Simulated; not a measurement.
# LiNbO2: rattled cells, part 2 of 2

The task, for LiNbO2: compute energies and forces of randomly disturbed cells.

DFT LDA, scalar-relativistic, plane waves, PAW. The steps go on from the part before.

## Step 12: rms move = 0.320 Å

Contents of input.yaml:

```yaml
crystal:
  lattice:
    - [2.9975670488, 0.0847588676, 0.1059322343]
    - [-1.4253801919, 2.3746805423, -0.0264204856]
    - [0.379303414, 0.109754175, 10.3300725766]
  atoms:
    - { symbol: Li, position: [0.094378617, -0.0566186354, -0.0114981183] }
    - { symbol: Li, position: [0.0010743725, -0.026772759, 0.5094076264] }
    - { symbol: Nb, position: [0.344018111, 0.6525346144, 0.7477122505] }
    - { symbol: Nb, position: [0.6668463643, 0.4684476864, 0.2301667865] }
    - { symbol: O, position: [0.2373914304, 0.5776794074, 0.1521381082] }
    - { symbol: O, position: [0.5873347824, 0.2013075127, 0.6155716689] }
    - { symbol: O, position: [0.4030439397, 0.7306936146, 0.3810855732] }
    - { symbol: O, position: [0.6659123827, 0.452728559, 0.8754161046] }
basis:
  ecutwfc: 420
kpoints:
  mp_grid: { grid: [12, 12, 4] }
hamiltonian:
  xc: lda
scf:
  occupations: { method: gaussian, width: 0.05 }
output:
  forces: true
  stress: true
  eigenvalues: true
  write_density: true
  write_potential: true
  elf: true
  volumetric_format: npy
```

On the command line:

```console
dft run input.yaml --threads 2 --pin off --max-ram 5120MiB --backend cpu --events-out ev --progress --plain --runs-dir out
```

The log of the run (excerpt; [...] marks lines left out):

```text
Warning: RAYON_NUM_THREADS=2 ignored (pool sized by the plan → 2); use --threads N
[...]
Pseudopotentials: kind: paw
Pseudopotential: Li, paw, valence charge 3, recommended cutoff 420 eV (normal), Li.paw
Pseudopotential: Nb, paw, valence charge 13, recommended cutoff 420 eV (normal), Nb.paw
Pseudopotential: O, paw, valence charge 6, recommended cutoff 420 eV (normal), O.paw
Functional definition: SPW92
[...]
Crystal: 8 atoms, lattice volume = 74.676 Å³
Basis set: ecut = 420 eV, 1443 PW (Γ)
Bands: 36, of which v1, the nominal top of the filled ones, is band 28 counted from 1 (27 counted from 0)
Symmetry: 1 space group operations
Space group: P1 (ITA 1), of the structure as read, at distance tolerance 4.2e-5 Å
k-points: 292 of 576 (time reversal used)
[...]
SCF converged after 10 iterations
Free energy (F): -11513.195927 eV
[...]
E sigma→0 (E₀):  -11513.194740 eV
Entropy (-TS):   -0.002374 eV (-0.297 meV/atom)
Fermi energy:    14.327922 eV
[...]
--- Forces (eV/Å), atoms counted from 1 ---
  atom   1  Li     0.09407156     0.45858631     0.01540640
  atom   2  Li     0.08721037    -0.08612433    -1.12173940
  atom   3  Nb    -2.00561709    -0.80333959    -0.39577699
  atom   4  Nb    -0.62111678    -5.63771460    13.10654954
  atom   5  O      0.89205165     4.08495640   -11.43887558
  atom   6  O      0.22977651     3.44544292    -0.76193600
  atom   7  O     -0.46367699     1.08728023    -1.23158516
  atom   8  O      1.78730430    -2.54909051     1.82795935
[...]
--- Stress (GPa, compression-positive) ---
       55.977728      -3.506677       1.439850
       -3.506677      17.745625     -16.910535
        1.439850     -16.910534      25.523974
  P = ⅓ Tr σ = 33.0824 GPa (330.824 kbar)
--- Band table (eV; the first three rows and the last of 292) ---
[...]
```

Run time: 58 s. Hardware: 2 threads of Arm Neoverse V1, shared host; peak memory 0.71 GiB.

Density in a lattice plane of the grid's cell (edges 3.00 and 10.34 Å, at 0.453 of the third edge), which holds Nb and O.

Ten even steps from ' ' (0.05 e/Å³) to '@' (5.92 e/Å³):
```
        ..  
      ==@@--
      --@@==
  ----....  
..****..    
  ::--..    
      ......
        ::..
            
            
            
  ....      
  ....      
      ::--..
    ..##%%**
::--::++%%++
--@@==..::..
  ::..      
            
            
```
Columns run along the first of these edges and rows up along the second, over one cell in 6 and 20 even steps from the bottom left corner. Atoms in the plane (fractional): Nb at (0.67, 0.23), O at (0.67, 0.88).

ELF in the same plane.

Ten even steps from '0' (0.03) to '9' (0.82):
```
203898
505979
302969
176375
599500
177232
101598
502799
200488
000000
277200
599610
388410
032585
122949
595777
979273
899312
353101
000121
```
Columns run along the first of these edges and rows up along the second, over one cell in 6 and 20 even steps from the bottom left corner. Atoms in the plane (fractional): Nb at (0.67, 0.23), O at (0.67, 0.88).

Both are smooth fields of the valence electrons: close to the nuclei they are not physical.

Maxima of ELF outside the ion cores: 0.86 beside O, off the lines to its neighbours, 0.6 Å from O; 0.85 in the shell around O, 0.6 Å from O; 0.84 on the O–Li line, 0.6 Å from O.

## Step 13: Point rms move = 0.044 Å

Contents of input.yaml:

```yaml
crystal:
  lattice:
    - [2.9008601983, 0.0663278465, -0.0713249309]
    - [-1.3929884991, 2.4736008451, 0.0352443898]
    - [-0.2553877011, -0.0017285537, 10.6082049202]
  atoms:
    - { symbol: Li, position: [0.0134333699, 0.00574813, -0.0009947496] }
    - { symbol: Li, position: [-0.0020074235, -0.0077281744, 0.4964490773] }
    - { symbol: Nb, position: [0.3208523533, 0.6746000975, 0.7516888282] }
    - { symbol: Nb, position: [0.6666513267, 0.3312455422, 0.249252411] }
    - { symbol: O, position: [0.3197960511, 0.6604938385, 0.1279939188] }
    - { symbol: O, position: [0.6832976568, 0.345048204, 0.6298028696] }
    - { symbol: O, position: [0.3323947802, 0.6662731655, 0.3775377832] }
    - { symbol: O, position: [0.6655818854, 0.3243191967, 0.8682698615] }
basis:
  ecutwfc: 420
kpoints:
  mp_grid: { grid: [12, 12, 4] }
hamiltonian:
  xc: lda
scf:
  occupations: { method: gaussian, width: 0.05 }
output:
  forces: true
  stress: true
  eigenvalues: true
```

On the command line:

```console
dft run input.yaml --threads 2 --pin off --max-ram 5120MiB --backend cpu --events-out ev --progress --plain --runs-dir out
```

The log of the run (excerpt; [...] marks lines left out):

```text
[...]
SCF converged after 8 iterations
Free energy (F): -11519.412569 eV
[...]
E sigma→0 (E₀):  -11519.412569 eV
Fermi energy:    13.872156 eV
[...]
--- Forces (eV/Å), atoms counted from 1 ---
  atom   1  Li    -0.02571985     0.00203606    -0.16754167
  atom   2  Li     0.01528528     0.01815367     0.31378674
  atom   3  Nb     1.05939567    -0.32147007    -1.29805066
  atom   4  Nb    -0.15019860    -0.09072820     1.30922631
  atom   5  O     -0.39974975     0.12314813    -0.51708387
  atom   6  O     -1.23605123    -0.19002117    -0.57923997
  atom   7  O      0.47070650    -0.04500085    -0.96206419
  atom   8  O      0.26633443     0.50388368     1.90098435
[...]
--- Stress (GPa, compression-positive) ---
       -4.139173      -6.897642       7.512625
       -6.897642      -3.254548       1.347607
        7.512625       1.347607      -4.965844
  P = ⅓ Tr σ = -4.1199 GPa (-41.199 kbar)
--- Band table (eV; the first three rows and the last of 292) ---
[...]
```

Run time: 41 s. Hardware: 2 threads of Arm Neoverse V1, shared host; peak memory 0.74 GiB.

## Step 14: Variant: mp_grid.grid [4, 4, 1], lower_state_search light

Changes to input.yaml since step 13:

```diff
@@ -17,3 +17,3 @@
 kpoints:
-  mp_grid: { grid: [12, 12, 4] }
+  mp_grid: { grid: [4, 4, 1] }
 hamiltonian:
@@ -22,5 +22,6 @@
   occupations: { method: gaussian, width: 0.05 }
+  lower_state_search: light
 output:
   forces: true
+  eigenvalues: true
   stress: true
-  eigenvalues: true
```

On the command line:

```console
dft run input.yaml --threads 2 --pin off --max-ram 5120MiB --backend cpu --events-out ev --progress --plain --runs-dir out
```

The log of the run (excerpt; [...] marks lines left out):

```text
Warning: RAYON_NUM_THREADS=2 ignored (pool sized by the plan → 2); use --threads N
[...]
[... 5 set-up lines as earlier in the session ...]
[...]
Crystal: 8 atoms, lattice volume = 77.054 Å³
Basis set: ecut = 420 eV, 1507 PW (Γ)
Bands: 36, of which v1, the nominal top of the filled ones, is band 28 counted from 1 (27 counted from 0)
[... 2 set-up lines as earlier in the session ...]
k-points: 10 of 16 (time reversal used)
[...]
SCF iter   1: F=—  HF=-11519.522611 eV  |F-HF|=—  |Δ(HF+E_count)|=         —  Δρ=1.99e-2  dr2=2.69e-1  ethr=1.77e-3  ⟨swp⟩=7.0  Hψ=1632  notcnv=0
[...]
SCF iter   8: F=-11519.445569 eV  HF=-11519.445569 eV  |F-HF|=3.19e-9  |Δ(HF+E_count)|=   2.77e-8  Δρ=3.40e-6  dr2=7.57e-9  ethr=1.79e-10  ⟨swp⟩=6.4  Hψ=1198  notcnv=0
[...]
SCF converged after 8 iterations
Free energy (F): -11519.445569 eV
[...]
E sigma→0 (E₀):  -11519.445569 eV
Fermi energy:    13.875292 eV
[...]
--- Forces (eV/Å), atoms counted from 1 ---
  atom   1  Li    -0.02604168     0.00213921    -0.16296110
  atom   2  Li     0.01527822     0.01848132     0.30939161
  atom   3  Nb     1.15136767    -0.32986735    -1.26956318
  atom   4  Nb    -0.19633553    -0.10000120     1.28430362
  atom   5  O     -0.37473289     0.12830092    -0.42781550
  atom   6  O     -1.27529212    -0.18856763    -0.53474082
  atom   7  O      0.49115456    -0.04103967    -1.02105352
  atom   8  O      0.21460369     0.51055539     1.82245595
[...]
--- Stress (GPa, compression-positive) ---
       -4.218879      -7.340354       7.491684
       -7.340354      -3.250160       1.369619
        7.491684       1.369619      -5.362613
  P = ⅓ Tr σ = -4.2772 GPa (-42.772 kbar)
--- Band table (eV; the first three rows and the last of 10) ---
[...]
```

Wall time 1.6 s (2 threads of Arm Neoverse V1, shared host); peak memory 0.27 GiB.

| run | ending | energy change | pressure (GPa) | gap (eV) | force (eV/Å) | cycles | time |
| --- | --- | --- | --- | --- | --- | --- | --- |
| step 13 | converged | 0 | -4.1 | 0.63 | 1.98 | 8 | 41 s |
| variant | converged | -4.1 meV/atom | -4.3 | 0.63 | 1.90 | 8 | 1.6 s |

Cost: 1.6 s against 41 s.

## Step 15: rms move = 0.042 Å

Contents of input.yaml:

```yaml
crystal:
  lattice:
    - [2.9209999115, 0.0, 0.0]
    - [-1.4604999557, 2.5296601278, 0.0]
    - [0.0, 0.0, 10.459]
  atoms:
    - { symbol: Li, position: [-0.0005465247, 0.0012494666, 1.38648e-05] }
    - { symbol: Li, position: [0.0132638034, 0.0008857219, 0.4984330092] }
    - { symbol: Nb, position: [0.3271138815, 0.6597989674, 0.7477389919] }
    - { symbol: Nb, position: [0.6417049127, 0.3110064926, 0.2523480935] }
    - { symbol: O, position: [0.3359896205, 0.6779625181, 0.1275327082] }
    - { symbol: O, position: [0.6793792178, 0.3408237021, 0.6276370749] }
    - { symbol: O, position: [0.3422058248, 0.6623017194, 0.3723635717] }
    - { symbol: O, position: [0.660889264, 0.3459714119, 0.8739326858] }
basis:
  ecutwfc: 420
kpoints:
  mp_grid: { grid: [12, 12, 4] }
hamiltonian:
  xc: lda
scf:
  occupations: { method: gaussian, width: 0.05 }
output:
  forces: true
  stress: true
  eigenvalues: true
```

On the command line:

```console
dft run input.yaml --threads 2 --pin off --max-ram 5120MiB --backend cpu --events-out ev --progress --plain --runs-dir out
```

The log of the run (excerpt; [...] marks lines left out):

```text
Warning: RAYON_NUM_THREADS=2 ignored (pool sized by the plan → 2); use --threads N
[...]
[... 5 set-up lines as earlier in the session ...]
[...]
Crystal: 8 atoms, lattice volume = 77.283 Å³
Basis set: ecut = 420 eV, 1499 PW (Γ)
Bands: 36, of which v1, the nominal top of the filled ones, is band 28 counted from 1 (27 counted from 0)
[... 2 set-up lines as earlier in the session ...]
k-points: 292 of 576 (time reversal used)
[...]
SCF converged after 6 iterations
Free energy (F): -11519.580458 eV
[...]
E sigma→0 (E₀):  -11519.580458 eV
Fermi energy:    14.008918 eV
[...]
--- Forces (eV/Å), atoms counted from 1 ---
  atom   1  Li    -0.01281601     0.00102800    -0.01635722
  atom   2  Li    -0.02127680    -0.01222676     0.06420405
  atom   3  Nb     0.12169303     0.72618896     1.21578810
  atom   4  Nb     0.91193218     1.12743011    -1.08364608
  atom   5  O     -0.21981641    -0.74118746    -0.06315782
  atom   6  O     -0.37493738    -0.34740044    -0.99001463
  atom   7  O     -0.67445129    -0.36300609     1.09256677
  atom   8  O      0.26967131    -0.39082828    -0.21938839
[...]
--- Stress (GPa, compression-positive) ---
       -8.454193      -0.174529       0.476049
       -0.174529      -8.348023       0.823082
        0.476049       0.823082      -2.782309
  P = ⅓ Tr σ = -6.5282 GPa (-65.282 kbar)
--- Band table (eV; the first three rows and the last of 292) ---
[...]
```

Wall time 36 s (2 threads of Arm Neoverse V1, shared host); peak memory 0.73 GiB.

## Step 16: Point rms move = 0.225 Å

Contents of input.yaml:

```yaml
crystal:
  lattice:
    - [3.0030680949, -0.0007795629, -0.1963429018]
    - [-1.5022091686, 2.5847853917, -0.074707045]
    - [-0.703029946, -0.7147743557, 10.7248461869]
  atoms:
    - { symbol: Li, position: [-0.0079005558, -0.000741332, -0.0010491951] }
    - { symbol: Li, position: [-0.0073678176, -0.0101526558, 0.4749653414] }
    - { symbol: Nb, position: [0.335158905, 0.6386765005, 0.7511667762] }
    - { symbol: Nb, position: [0.6206060813, 0.2996964608, 0.2367397066] }
    - { symbol: O, position: [0.4268996078, 0.657550468, 0.1291192191] }
    - { symbol: O, position: [0.7523888884, 0.4203378845, 0.6477146191] }
    - { symbol: O, position: [0.2741590457, 0.6962945637, 0.3725820805] }
    - { symbol: O, position: [0.6060558452, 0.2983381105, 0.888761452] }
basis:
  ecutwfc: 420
kpoints:
  mp_grid: { grid: [12, 12, 4] }
hamiltonian:
  xc: lda
scf:
  occupations: { method: gaussian, width: 0.05 }
output:
  forces: true
  stress: true
  eigenvalues: true
```

On the command line:

```console
dft run input.yaml --threads 2 --pin off --max-ram 5120MiB --backend cpu --events-out ev --progress --plain --runs-dir out
```

The log of the run (excerpt; [...] marks lines left out):

```text
[...]
SCF converged after 10 iterations
Free energy (F): -11515.039491 eV
[...]
E sigma→0 (E₀):  -11515.037929 eV
Entropy (-TS):   -0.003123 eV (-0.390 meV/atom)
Fermi energy:    12.759897 eV
[...]
--- Forces (eV/Å), atoms counted from 1 ---
  atom   1  Li    -0.09335562    -0.01663451    -0.63536597
  atom   2  Li    -0.12034092     0.17343719    -0.03591186
  atom   3  Nb     5.03939921     2.59158869     5.66157300
  atom   4  Nb     2.20713873    -0.27616880     4.85298236
  atom   5  O     -3.67710267    -0.13356462    -3.91835720
  atom   6  O     -6.05218051    -3.30066929    -5.04408048
  atom   7  O      1.81395115     0.34909718    -0.17761703
  atom   8  O      0.88250496     0.61292157    -0.70323067
[...]
--- Stress (GPa, compression-positive) ---
        9.979032       1.319061      28.279120
        1.319061      -2.626855      12.864741
       28.279119      12.864741       8.978062
  P = ⅓ Tr σ = 5.4434 GPa (54.434 kbar)
--- Band table (eV; the first three rows and the last of 292) ---
[...]
```

It took 46 s on 2 threads of Arm Neoverse V1, shared host; peak memory 0.79 GiB.

## Step 17: Results of the scan

Collected from the runs (energy zero: the undisturbed cell):

| rms move (Å) | ΔE (meV/atom) | largest force (eV/Å) | shortest distance (Å) | pressure (GPa) | gap on the mesh (eV) |
| --- | --- | --- | --- | --- | --- |
| 0.000 | 0.0 | 0.72 | 2.11 | -5.7 | 1.58 |
| 0.042 | 12.4 | 1.81 | 2.06 | -6.5 | 1.36 |
| 0.044 | 33.4 | 1.98 | 2.04 | -4.1 | 0.63 |
| 0.178 | 254.0 | 3.84 | 1.94 | -4.5 | 0.12 |
| 0.210 | 251.6 | 5.55 | 1.90 | -14.8 | 0.12 |
| 0.225 | 580.0 | 8.54 | 1.74 | 5.4 | 0.00 |
| 0.320 | 810.5 | 14.28 | 1.72 | 33.1 | 0.00 |
| 0.422 | 2085.8 | 43.93 | 1.39 | 94.7 | 0.00 |
| 0.487 | 1079.5 | 12.42 | 1.39 | 27.3 | 0.00 |

Where the gap reads zero, the mesh chosen for the insulator is on the coarse side.

## Step 18: Summary of results

What follows sums up all 2 parts.

```
                                                                            quantity                                                         value
                                                                      costliest cell                     2085.8 meV/atom at an rms move of 0.422 Å
                                   step 6, run with ecutrho_ratio 1 (against step 5)                  converged, 10 SCF cycles; not a sound result
                           step 10, run with mp_grid.grid [1, 1, 1] (against step 9)                  converged, 21 SCF cycles; not a sound result
step 14, run with mp_grid.grid [4, 4, 1], lower_state_search light (against step 13)  -4.1 meV/atom; the largest force goes from 1.98 to 1.90 eV/Å
```

What this shows: The cost runs from 12.4 to 2085.8 meV/atom. Energy over the square of the rms move lies between 4.5 and 17.6 eV/Å² per atom; a harmonic solid under isotropic random moves would keep it roughly constant, while strain and close contacts change it. The gap on the mesh, 1.58 eV at the start, reads zero at rms move = 0.225. Spin polarisation is off in the runs that give these values; a magnetic solution could lie lower. Where forces pass 15 eV/Å atoms stand far too close, the PAW spheres overlap strongly and those numbers are rough.
